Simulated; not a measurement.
# ZnSeO3: one candidate of a structure search, part 2 of 3

The task: take a trial cell of ZnSeO3 to zero force and stress.

DFT PBE, scalar-relativistic, plane waves, PAW. The steps go on from the part before.

### Step 4. Coarse relaxation

input.yaml

```yaml
crystal:
  lattice:
    - [4.20646655, 0.0, 0.0]
    - [0.0, 4.20646655, 0.0]
    - [0.0, 0.0, 4.20646655]
  atoms:
    - { symbol: Zn, position: [0.5, 0.5, 0.5] }
    - { symbol: Se, position: [0.0, 0.0, 0.0] }
    - { symbol: O, position: [0.0, 0.5, 0.5] }
    - { symbol: O, position: [0.5, 0.5, 0.0] }
    - { symbol: O, position: [0.5, 0.0, 0.5] }
basis:
  ecutwfc: 420
kpoints:
  mp_grid: { grid: [4, 4, 4] }
hamiltonian:
  xc: pbe
scf:
  occupations: { method: gaussian, width: 0.1 }
  lower_state_search: "off"
output:
  forces: true
  stress: true
  eigenvalues: true
relax:
  adjacent_minimum: "off"
  f_tol: 0.04
  max_steps: 70
  cell: { stress_tol: 0.4 }
```

Command:

```sh
> dft run input.yaml --threads 1 --pin off --max-ram 2560MiB --backend cpu --events-out ev --progress --plain --runs-dir out
```

Log:

```text
Warning: RAYON_NUM_THREADS=1 ignored (pool sized by the plan → 1); use --threads N
Engine: dft, x86_64-unknown-linux-gnu
Pseudopotentials: kind: paw
Pseudopotential: Zn, paw, valence charge 12, recommended cutoff 420 eV (normal), Zn.paw
Pseudopotential: Se, paw, valence charge 16, recommended cutoff 420 eV (normal), Se.paw
Pseudopotential: O, paw, valence charge 6, recommended cutoff 420 eV (normal), O.paw
Functional definition: PBE
  parameter kappa = 0.804
  parameter beta = 0.06672455060314922
  exchange = pbe_x(kappa = kappa, mu = beta*pi^2/3)
  correlation = pbe_c(beta = beta)
Crystal: 5 atoms, lattice volume = 74.431 Å³
Basis set: ecut = 420 eV, 1419 PW (Γ), exchange–correlation on 60×60×60 points (8 copies of the dense FFT grid, shifted against one another)
Bands: 28, of which v1, the nominal top of the filled ones, is band 23 counted from 1 (22 counted from 0)
Symmetry: 48 space group operations
Space group: Pm-3m (ITA 221), of the structure as read, at distance tolerance 4.2e-5 Å
k-points: 10 of 64
Non-local potential: Zn, projectors of the file, l = 0: 2, l = 1: 2, l = 2: 3, l = 3: 1
Non-local potential: Se, projectors of the file, l = 0: 2, l = 1: 2, l = 2: 3, l = 3: 1
Non-local potential: O, projectors of the file, l = 0: 2, l = 1: 2, l = 2: 1
PAW form: soft (Blöchl's): semilocal exchange-correlation on the pseudo side does not see the compensation charge
PAW one-centre angular grid: Zn, 590 points (default); XC on 64 Gauss nodes
PAW one-centre angular grid: Se, 590 points (default); XC on 64 Gauss nodes
PAW one-centre angular grid: O, 110 points (default); XC on 64 Gauss nodes
Initial density: superposition of atomic densities (neutral atoms: chi_scale 0, normalization atom), corrected by the library's trained network
Initial wavefunctions: pseudopotential atomic-orbital guess
Functional: x = pbe(κ = 0.804, μ = 0.2195149727645171), c = pbe(β = 0.06672455060314922)
SCF iter   1: F=—  HF=-10480.747523 eV  |F-HF|=—  |Δ(HF+E_count)|=         —  Δρ=2.17e-2  dr2=6.78e-1  ethr=1.77e-3  ⟨swp⟩=5.4  Hψ=1193  notcnv=0
preconditioner: auto → Resta (q_TF=auto, 2.518 Å⁻¹)  ε∞=8.3  [insulator: Δε(μ)=0.129 eV  Ē_g=9.575 eV  σ=0.100 eV  W_gap=0.63  n_scr=18 (ndim 8)  ℏωp=25.8 eV  f_vac=0.003  D(μ)=4.23/eV (n_scr^D=32)  ε∞_Penn≈8.3]
SCF iter   2: F=—  HF=-10480.708073 eV  |F-HF|=—  |Δ(HF+E_count)|=   3.95e-2  Δρ=9.68e-3  dr2=1.48e-1  ethr=1.47e-3  ⟨swp⟩=1.1  Hψ=362  notcnv=0
preconditioner: auto → Kerker (q_TF=auto, 2.518 Å⁻¹)  [metal: Δε(μ)=0.018 eV  Ē_g=9.526 eV  σ=0.100 eV  W_gap=0.10  n_scr=18 (ndim 8)  ℏωp=25.8 eV  f_vac=0.003  D(μ)=6.00/eV (n_scr^D=80)]
SCF iter   3: F=—  HF=-10480.697454 eV  |F-HF|=—  |Δ(HF+E_count)|=   1.06e-2  Δρ=2.78e-3  dr2=6.35e-3  ethr=3.22e-4  ⟨swp⟩=1.3  Hψ=280  notcnv=0  defer=1
SCF iter   4: F=—  HF=-10480.696449 eV  |F-HF|=—  |Δ(HF+E_count)|=   1.00e-3  Δρ=8.73e-4  dr2=2.63e-4  ethr=1.38e-5  ⟨swp⟩=2.0  Hψ=337  notcnv=0  defer=1
SCF iter   5: F=—  HF=-10480.696640 eV  |F-HF|=—  |Δ(HF+E_count)|=   1.91e-4  Δρ=3.04e-4  dr2=2.56e-5  ethr=5.71e-7  ⟨swp⟩=2.0  Hψ=408  notcnv=0  defer=1
SCF iter   6: F=—  HF=-10480.696496 eV  |F-HF|=—  |Δ(HF+E_count)|=   1.44e-4  Δρ=9.71e-5  dr2=3.91e-6  ethr=5.56e-8  ⟨swp⟩=2.0  Hψ=421  notcnv=0  defer=1
SCF iter   7: F=—  HF=-10480.696498 eV  |F-HF|=—  |Δ(HF+E_count)|=   1.04e-6  Δρ=2.56e-5  dr2=2.01e-7  ethr=8.49e-9  ⟨swp⟩=2.2  Hψ=461  notcnv=0  defer=1
SCF iter   8: F=-10480.696497 eV  HF=-10480.696497 eV  |F-HF|=2.44e-8  |Δ(HF+E_count)|=   6.06e-8  Δρ=8.47e-6  dr2=2.66e-8  ethr=2.17e-10  ⟨swp⟩=6.1  Hψ=1101  notcnv=0
SCF 1 converged in 8 iterations: F = -10480.696497 eV  dr2 = 2.66e-8
relax step   1: F+E_penalty+E_count = -10480.69649749 eV  Δ(F+E_penalty+E_count) = +0.000e0 eV  max|allowed force component| = 6.227e-29 eV/Å  Δτ_max = 0.0000 Å  P = -18.112 GPa  Ω = 74.431 Å³  (8 SCF iters, dr2 threshold 1.00e-7 eV, accepted)
Crystal: 5 atoms, lattice volume = 64.067 Å³
Basis set: ecut = 420 eV, 1237 PW (Γ), exchange–correlation on 60×60×60 points (8 copies of the dense FFT grid, shifted against one another)
Initial density: handed on by an earlier stage of this run
Initial wavefunctions: those handed on with the density
SCF iter   1: F=—  HF=-10481.862645 eV  |F-HF|=—  |Δ(HF+E_count)|=         —  Δρ=3.62e-2  dr2=1.52e0  ethr=3.10e-3  ⟨swp⟩=4.8  Hψ=1066  notcnv=0
preconditioner: auto → Resta (q_TF=auto, 2.582 Å⁻¹)  ε∞=8.0  [insulator: Δε(μ)=0.165 eV  Ē_g=10.548 eV  σ=0.100 eV  W_gap=0.67  n_scr=18 (ndim 8)  ℏωp=27.8 eV  f_vac=0.000  D(μ)=2.28/eV (n_scr^D=18)  ε∞_Penn≈8.0]
SCF iter   2: F=—  HF=-10481.751546 eV  |F-HF|=—  |Δ(HF+E_count)|=   1.11e-1  Δρ=1.51e-2  dr2=2.33e-1  ethr=3.10e-3  ⟨swp⟩=1.3  Hψ=367  notcnv=0
preconditioner: auto → Kerker (q_TF=auto, 2.582 Å⁻¹)  [metal: Δε(μ)=0.070 eV  Ē_g=10.433 eV  σ=0.100 eV  W_gap=0.36  n_scr=18 (ndim 8)  ℏωp=27.8 eV  f_vac=0.000  D(μ)=3.97/eV (n_scr^D=32)]
SCF iter   3: F=—  HF=-10481.728134 eV  |F-HF|=—  |Δ(HF+E_count)|=   2.34e-2  Δρ=4.38e-3  dr2=2.88e-2  ethr=5.07e-4  ⟨swp⟩=2.1  Hψ=411  notcnv=0  defer=6
SCF iter   4: F=—  HF=-10481.725186 eV  |F-HF|=—  |Δ(HF+E_count)|=   2.95e-3  Δρ=1.86e-3  dr2=1.37e-3  ethr=6.26e-5  ⟨swp⟩=1.4  Hψ=319  notcnv=0  defer=5
SCF iter   5: F=—  HF=-10481.725085 eV  |F-HF|=—  |Δ(HF+E_count)|=   1.00e-4  Δρ=3.10e-4  dr2=4.22e-5  ethr=2.98e-6  ⟨swp⟩=2.3  Hψ=435  notcnv=0  defer=7
SCF iter   6: F=—  HF=-10481.725127 eV  |F-HF|=—  |Δ(HF+E_count)|=   4.16e-5  Δρ=1.48e-4  dr2=2.13e-5  ethr=9.18e-8  ⟨swp⟩=2.0  Hψ=442  notcnv=0  defer=7
SCF iter   7: F=—  HF=-10481.725128 eV  |F-HF|=—  |Δ(HF+E_count)|=   1.86e-6  Δρ=8.21e-5  dr2=5.37e-6  ethr=4.63e-8  ⟨swp⟩=2.5  Hψ=460  notcnv=0  defer=7
SCF iter   8: F=-10481.725128 eV  HF=-10481.725128 eV  |F-HF|=7.12e-8  |Δ(HF+E_count)|=   7.71e-7  Δρ=1.79e-5  dr2=2.90e-7  ethr=1.09e-9  ⟨swp⟩=5.1  Hψ=1213  notcnv=0
SCF 2 converged in 8 iterations: F = -10481.725128 eV  dr2 = 2.90e-7
relax step   2: F+E_penalty+E_count = -10481.72512763 eV  Δ(F+E_penalty+E_count) = -1.029e0 eV  max|allowed force component| = 3.008e-29 eV/Å  Δτ_max = 0.0000 Å  P = -11.212 GPa  Ω = 64.067 Å³  energy of the carried Pulay correction = +3.856e-2 eV  (8 SCF iters, dr2 threshold 5.00e-7 eV, accepted)
Crystal: 5 atoms, lattice volume = 54.713 Å³
Basis set: ecut = 420 eV, 1045 PW (Γ), exchange–correlation on 60×60×60 points (8 copies of the dense FFT grid, shifted against one another)
iter 1 solved again at ethr=2.77e-3 eV; its pass at ethr=3.10e-3 eV (dr2=1.27e0 eV) is discarded
SCF iter   1: F=—  HF=-10482.109544 eV  |F-HF|=—  |Δ(HF+E_count)|=         —  Δρ=3.86e-2  dr2=1.27e0  ethr=2.77e-3  ⟨swp⟩=1.0  Hψ=1465  notcnv=0
preconditioner: auto → Kerker (q_TF=auto, 2.651 Å⁻¹)  [metal: Δε(μ)=0.048 eV  Ē_g=11.649 eV  σ=0.100 eV  W_gap=0.25  n_scr=18 (ndim 8)  ℏωp=30.1 eV  f_vac=0.000  D(μ)=3.81/eV (n_scr^D=32)]
SCF iter   2: F=—  HF=-10482.017550 eV  |F-HF|=—  |Δ(HF+E_count)|=   9.20e-2  Δρ=1.72e-2  dr2=2.88e-1  ethr=2.76e-3  ⟨swp⟩=1.7  Hψ=301  notcnv=0
preconditioner: auto → Resta (q_TF=auto, 2.651 Å⁻¹)  ε∞=7.8  [insulator: Δε(μ)=0.135 eV  Ē_g=11.575 eV  σ=0.100 eV  W_gap=0.61  n_scr=18 (ndim 8)  ℏωp=30.1 eV  f_vac=0.000  D(μ)=2.83/eV (n_scr^D=26)  ε∞_Penn≈7.8]
SCF iter   3: F=—  HF=-10481.989478 eV  |F-HF|=—  |Δ(HF+E_count)|=   2.81e-2  Δρ=8.13e-3  dr2=6.07e-2  ethr=6.27e-4  ⟨swp⟩=2.1  Hψ=388  notcnv=0  defer=1
SCF iter   4: F=—  HF=-10481.981295 eV  |F-HF|=—  |Δ(HF+E_count)|=   8.18e-3  Δρ=2.40e-3  dr2=7.49e-3  ethr=1.32e-4  ⟨swp⟩=1.4  Hψ=352  notcnv=0  defer=1
SCF iter   5: F=—  HF=-10481.980449 eV  |F-HF|=—  |Δ(HF+E_count)|=   8.46e-4  Δρ=4.21e-4  dr2=4.92e-5  ethr=1.63e-5  ⟨swp⟩=1.0  Hψ=272  notcnv=0  defer=1
SCF iter   6: F=—  HF=-10481.980302 eV  |F-HF|=—  |Δ(HF+E_count)|=   1.47e-4  Δρ=1.21e-4  dr2=6.21e-6  ethr=1.07e-7  ⟨swp⟩=2.0  Hψ=491  notcnv=0  defer=1
SCF iter   7: F=—  HF=-10481.980304 eV  |F-HF|=—  |Δ(HF+E_count)|=   1.70e-6  Δρ=3.45e-5  dr2=5.91e-7  ethr=1.35e-8  ⟨swp⟩=2.0  Hψ=475  notcnv=0  defer=1
SCF iter   8: F=-10481.980304 eV  HF=-10481.980304 eV  |F-HF|=4.56e-8  |Δ(HF+E_count)|=   1.32e-7  Δρ=1.78e-5  dr2=1.59e-7  ethr=1.09e-9  ⟨swp⟩=7.0  Hψ=1208  notcnv=0
SCF 3 converged in 8 iterations: F = -10481.980304 eV  dr2 = 1.59e-7
relax step   3: F+E_penalty+E_count = -10481.98030360 eV  Δ(F+E_penalty+E_count) = -2.552e-1 eV  max|allowed force component| = 2.396e-29 eV/Å  Δτ_max = 0.0000 Å  P = +6.673 GPa  Ω = 54.713 Å³  energy of the carried Pulay correction = +7.870e-2 eV  (8 SCF iters, dr2 threshold 5.00e-7 eV, accepted)
[... 11 lines left out ...]
relax step   4: F+E_penalty+E_count = -10482.01445035 eV  Δ(F+E_penalty+E_count) = -3.415e-2 eV  max|allowed force component| = 5.943e-30 eV/Å  Δτ_max = 0.0000 Å  P = -1.336 GPa  Ω = 57.865 Å³  energy of the carried Pulay correction = +6.454e-2 eV  (6 SCF iters, dr2 threshold 5.00e-7 eV, accepted)
[... 11 lines left out ...]
relax step   5: F+E_penalty+E_count = -10482.01958991 eV  Δ(F+E_penalty+E_count) = -5.140e-3 eV  max|allowed force component| = 4.112e-30 eV/Å  Δτ_max = 0.0000 Å  P = -0.018 GPa  Ω = 57.272 Å³  energy of the carried Pulay correction = +6.715e-2 eV  (6 SCF iters, dr2 threshold 5.00e-7 eV, accepted)
[... 11 lines left out ...]
relax step   6: F+E_penalty+E_count = -10481.99830922 eV  Δ(F+E_penalty+E_count) = +2.128e-2 eV  max|allowed force component| = 4.260e-30 eV/Å  Δτ_max = 0.0000 Å  P = -0.698 GPa  Ω = 57.272 Å³  stress off target by 6.98e-1 GPa  SCF on the basis re-selected at this cell (its energy is not comparable with the rows above)  (6 SCF iters)
[... 12 lines left out ...]
relax step   7: F+E_penalty+E_count = -10482.00029139 eV  Δ(F+E_penalty+E_count) = -1.982e-3 eV  max|allowed force component| = 5.326e-29 eV/Å  Δτ_max = 0.0000 Å  P = +0.020 GPa  Ω = 56.974 Å³  energy of the carried Pulay correction = +1.349e-3 eV  (6 SCF iters, dr2 threshold 5.00e-7 eV, accepted)
iter 1 solved again at ethr=1.28e-8 eV; its pass at ethr=3.10e-3 eV (dr2=5.90e-6 eV) is discarded
SCF iter   1: F=—  HF=-10481.999445 eV  |F-HF|=—  |Δ(HF+E_count)|=         —  Δρ=3.51e-5  dr2=1.32e-7  ethr=1.28e-8  ⟨swp⟩=3.1  Hψ=1938  notcnv=0
preconditioner: auto → Resta (q_TF=auto, 2.633 Å⁻¹)  ε∞=7.9  [insulator: Δε(μ)=0.248 eV  Ē_g=11.225 eV  σ=0.100 eV  W_gap=0.84  n_scr=18 (ndim 8)  ℏωp=29.5 eV  f_vac=0.000  D(μ)=2.32/eV (n_scr^D=18)  ε∞_Penn≈7.9]
SCF iter   2: F=—  HF=-10481.999405 eV  |F-HF|=—  |Δ(HF+E_count)|=   4.03e-5  Δρ=2.48e-5  dr2=1.34e-7  ethr=2.88e-10  ⟨swp⟩=2.6  Hψ=486  notcnv=0
SCF iter   3: F=—  HF=-10481.999405 eV  |F-HF|=—  |Δ(HF+E_count)|=   1.67e-8  Δρ=1.33e-5  dr2=3.05e-8  ethr=2.88e-10  ⟨swp⟩=1.6  Hψ=288  notcnv=0
iter 4 did not close the SCF: its close was put off for the readings that it lacked (scf_convergence_deferred on its scf_iter line)
SCF iter   4: F=-10481.999405 eV  HF=-10481.999405 eV  |F-HF|=1.36e-9  |Δ(HF+E_count)|=   2.01e-8  Δρ=1.68e-6  dr2=1.10e-9  ethr=6.64e-11  ⟨swp⟩=2.3  Hψ=408  notcnv=0
iter 5 did not close the SCF: its close was put off for the readings that it lacked (scf_convergence_deferred on its scf_iter line)
SCF iter   5: F=-10481.999405 eV  HF=-10481.999405 eV  |F-HF|=1.18e-10  |Δ(HF+E_count)|=  2.09e-10  Δρ=6.02e-7  dr2=1.02e-10  ethr=2.38e-12  ⟨swp⟩=2.0  Hψ=405  notcnv=0
SCF iter   6: F=-10481.999405 eV  HF=-10481.999405 eV  |F-HF|=2.00e-11  |Δ(HF+E_count)|=  1.40e-10  Δρ=3.44e-7  dr2=4.66e-11  ethr=1.00e-12  ⟨swp⟩=2.4  Hψ=837  notcnv=0
SCF 8 converged in 6 iterations: F = -10481.999405 eV  dr2 = 4.66e-11
relax step   8: F+E_penalty+E_count = -10481.99940496 eV  Δ(F+E_penalty+E_count) = +8.864e-4 eV  max|allowed force component| = 3.046e-29 eV/Å  Δτ_max = 0.0000 Å  P = -0.007 GPa  Ω = 56.974 Å³  stress off target by 6.66e-3 GPa  SCF on the basis re-selected at this cell (its energy is not comparable with the rows above)  (6 SCF iters)
basis re-selected at this cell: Δ(F+E_penalty+E_count) = +8.864e-4 eV, ΔP = -0.026 GPa vs the last step (what re-selecting the basis moved, of the pressure what is left beyond the Pulay correction that the steps carried, after the strain that the cell walked since its last selection, with what the two solves' SCF thresholds leave and, on support functions, any second-order correction that the steps lacked; it is no measure of the basis error at this ecutwfc). This SCF's stress stands 6.66e-3 GPa from its target on what of the cell is left free (relax.cell.stress_tol is 4.00e-1 GPa) and its largest allowed force component is 3.05e-29 eV/Å (relax.f_tol is 4.00e-2 eV/Å): within both
SCF converged after 6 iterations
Free energy (F): -10481.999405 eV
Harris-Foulkes:  -10481.999405 eV  (|F-HF|=2.00e-11)
Internal energy: -10481.987819 eV  (E = F + TS)
E sigma→0 (E₀):  -10481.993612 eV
Entropy (-TS):   -0.011586 eV (-2.317 meV/atom)
Fermi energy:    8.397299 eV
--- Per-component energies (eV) ---
  E_band       = -341.013210
  E_kinetic    = 759.411994
  E_local      = -4492.548795  (includes V_loc(G=0)·N_el)
  E_nonlocal   = 166.113479
  E_hartree    = 1966.431851
  E_xc         = -457.209449
  E_vxc        = -425.554744  (∫ρ·V_xc dr)
  E_paw        = -4210.323378  (= ΣΔE_a)
  E_vpaw       = -281.304628  (= ΣTr[D̂ρ^β])
  E_aug_tail   = 0.006206  (compensation charges beyond the density's cutoff)
  E_ewald      = -4213.869727
  E_smearing   = -0.011586  (= −TS)
  E_closure    = 0.000000  (closes the sum)
  Σ components = -10481.999405   (vs F -10481.999405, Δ=0.00e0)
--- Forces (eV/Å), atoms counted from 1 ---
  atom   1  Zn     0.00000000     0.00000000     0.00000000
  atom   2  Se    -0.00000000    -0.00000000    -0.00000000
  atom   3  O      0.00000000     0.00000000     0.00000000
  atom   4  O     -0.00000000     0.00000000     0.00000000
  atom   5  O      0.00000000     0.00000000     0.00000000
  max |Σ_I F_I| component: 5.80e-29 eV/Å
--- Stress (GPa, compression-positive) ---
       -0.006657      -0.000000      -0.000000
       -0.000000      -0.006657      -0.000000
       -0.000000      -0.000000      -0.006657
  P = ⅓ Tr σ = -0.0067 GPa (-0.067 kbar)
--- Band table (eV; the first three rows and the last of 10) ---
  k-point 0: bands = ["-41.0689", "-41.0689", "-41.0674", "-41.0674", "-41.0674", "-10.4749", "-8.3333", "-8.3333", "-3.8276", "3.0039", "3.0039", "3.0039", "3.0592", "3.0592", "3.0592", "3.7227", "3.7227", "6.5253", "6.5253", "6.5253", "6.9956", "6.9956", "6.9956", "10.1348", "10.1348", "10.1348", "15.1224", "17.0863"]
  k-point 1: bands = ["-41.0689", "-41.0687", "-41.0675", "-41.0675", "-41.0674", "-10.1663", "-8.5360", "-8.3170", "-4.0737", "2.0305", "2.6809", "2.6809", "3.0069", "3.6439", "3.6439", "3.7239", "4.8248", "6.2842", "6.2842", "6.7191", "6.8197", "7.0410", "7.0410", "8.8689", "9.7222", "9.7222", "16.4095", "17.9816"]
  k-point 2: bands = ["-41.0689", "-41.0685", "-41.0675", "-41.0675", "-41.0674", "-9.6340", "-8.9838", "-8.3006", "-4.2619", "1.3557", "2.5596", "2.5596", "3.0098", "3.7253", "4.1798", "4.1798", "5.7910", "5.7910", "6.4654", "6.6183", "6.6515", "7.1711", "7.1858", "7.1858", "9.3474", "9.3474", "18.1740", "18.9979"]
  k-point 9: bands = ["-41.0683", "-41.0683", "-41.0676", "-41.0676", "-41.0676", "-8.6487", "-8.6487", "-8.6487", "-4.1919", "1.0994", "1.4464", "1.4464", "1.5529", "1.5529", "1.5529", "4.3938", "4.3938", "4.3938", "8.0578", "8.0578", "8.0578", "9.3524", "9.3524", "10.4469", "10.4469", "10.4469", "18.0284", "18.0284"]
--- Relaxed structure (6 steps of the walk, 6 accepted, 2 SCFs on fresh bases) ---
  F+E_penalty+E_count = -10481.99940496 eV   max|allowed force component| = 3.046e-29 eV/Å   (the final SCF, on the basis selected at the relaxed cell)
  cell:  # Å, volume = 56.9744 Å³
    - [3.847924187841896, -5.408653260487487e-33, 3.59506922952284e-33]
    - [-5.408653260487487e-33, 3.847924187841896, 2.5679065925163143e-34]
    - [3.59506922952284e-33, 2.5679065925163143e-34, 3.847924187841896]
  atoms:
    - { symbol: Zn, position: [0.49999999999999994, 0.49999999999999994, 0.49999999999999994] }
    - { symbol: Se, position: [-2.17326046949234e-33, 5.005824676921564e-34, -1.953492556847475e-34] }
    - { symbol: O, position: [4.517451537707769e-34, 0.49999999999999994, 0.49999999999999994] }
    - { symbol: O, position: [0.49999999999999994, 0.49999999999999994, 5.982570955344796e-34] }
    - { symbol: O, position: [0.49999999999999994, -2.3197724112563344e-34, 0.49999999999999994] }
```

Run time: 31 s. Hardware: 1 thread of Intel Xeon at 2.50GHz (Skylake/Cascade Lake), shared host; peak memory 0.37 GiB.

Step by step:

```
step  energy from step 1 (eV/cell)  largest force component (eV/Å)  pressure (GPa)  volume (Å³)
   1                        0.0000                          0.0000          -18.11        74.43
   2                       -1.0286                          0.0000          -11.21        64.07
   3                       -1.2838                          0.0000            6.67        54.71
   4                       -1.3180                          0.0000           -1.34        57.86
   5                       -1.3231                          0.0000           -0.02        57.27
   6                       -1.3018                          0.0000           -0.70        57.27
   7                       -1.3038                          0.0000            0.02        56.97
   8                       -1.3029                          0.0000           -0.01        56.97
```

Step 1 is the start. Steps 6, 8 each repeat the geometry before them on a plane-wave basis chosen anew, so the energy can jump there without any move.

|  | before | after | change |
| --- | --- | --- | --- |
| a (Å) | 4.206 | 3.848 | -8.5 % |
| b (Å) | 4.206 | 3.848 | -8.5 % |
| c (Å) | 4.206 | 3.848 | -8.5 % |
| volume (Å³/atom) | 14.89 | 11.39 | -23.5 % |
| shortest distance (Å) | 2.103 | 1.924 | -8.5 % |
| space group (0.01 Å) | Pm-3m | Pm-3m | same |

Forces and stress were held to the start's 48 operations: a distortion of lower symmetry was not tested.

### Step 5. Spin check on a coarse mesh

input.yaml

```yaml
crystal:
  lattice:
    - [3.8479241878, 0.0, 0.0]
    - [0.0, 3.8479241878, 0.0]
    - [0.0, 0.0, 3.8479241878]
  atoms:
    - { symbol: Zn, position: [0.5, 0.5, 0.5] }
    - { symbol: Se, position: [0.0, 0.0, 0.0] }
    - { symbol: O, position: [0.0, 0.5, 0.5], spin: 1.0 }
    - { symbol: O, position: [0.5, 0.5, 0.0], spin: 1.0 }
    - { symbol: O, position: [0.5, 0.0, 0.5], spin: 1.0 }
basis:
  ecutwfc: 420
kpoints:
  mp_grid: { grid: [4, 4, 4] }
hamiltonian:
  xc: pbe
scf:
  occupations: { method: gaussian, width: 0.1 }
  lower_state_search: "off"
output:
  forces: true
  stress: true
  eigenvalues: true
  populations: true
magnetization:
  spin_polarized: true
```

Command:

```sh
> dft run input.yaml --threads 1 --pin off --max-ram 2560MiB --backend cpu --events-out ev --progress --plain --runs-dir out
```

Log (excerpt; [...] marks lines left out):

```text
[...]
SCF converged after 20 iterations
Magnetization: -0.0000 μB (23.0000 up, 23.0000 down)
Absolute magnetization: 0.0000 μB (∫|ρ↑−ρ↓|, with the PAW one-centre terms)
Spin contamination: 0.0000 ħ² per cell (⟨S²⟩ above its minimum at these occupations)
[...]
       -0.000000      -0.006713       0.000000
        0.000000       0.000000      -0.006713
  P = ⅓ Tr σ = -0.0067 GPa (-0.067 kbar)
--- Band table (eV; the first three rows and the last of 20) ---
[...]
--- Löwdin populations: 5 sites ---
  site symbol       q [e]    m [muB]
     0     Zn     10.2914     0.0000
     1     Se     15.1869    -0.0000
     2      O      6.7722     0.0000
     3      O      6.7722     0.0000
     4      O      6.7722     0.0000
  spilling = 0.004458 (of n_electrons = 46.000000)
```

It took 12 s on 1 thread of Intel Xeon at 2.50GHz (Skylake/Cascade Lake), shared host; peak memory 0.35 GiB.

Per atom:

```tsv
atom	Löwdin electrons
Zn1	10.29
Se2	15.19
O3	6.77
O4	6.77
O5	6.77
```

The Löwdin counts miss 0.20 of the 46 electrons, which the atomic orbitals do not span, so they are no charges.

The same cell is solved with trial moments on O. The largest site moment that stays is 0.00 μB and the cell's total 0.00 μB. The workflow keeps spin only above 0.25 μB on a site, so the next run goes without spin.

(Part 2 of 3 ends here.)
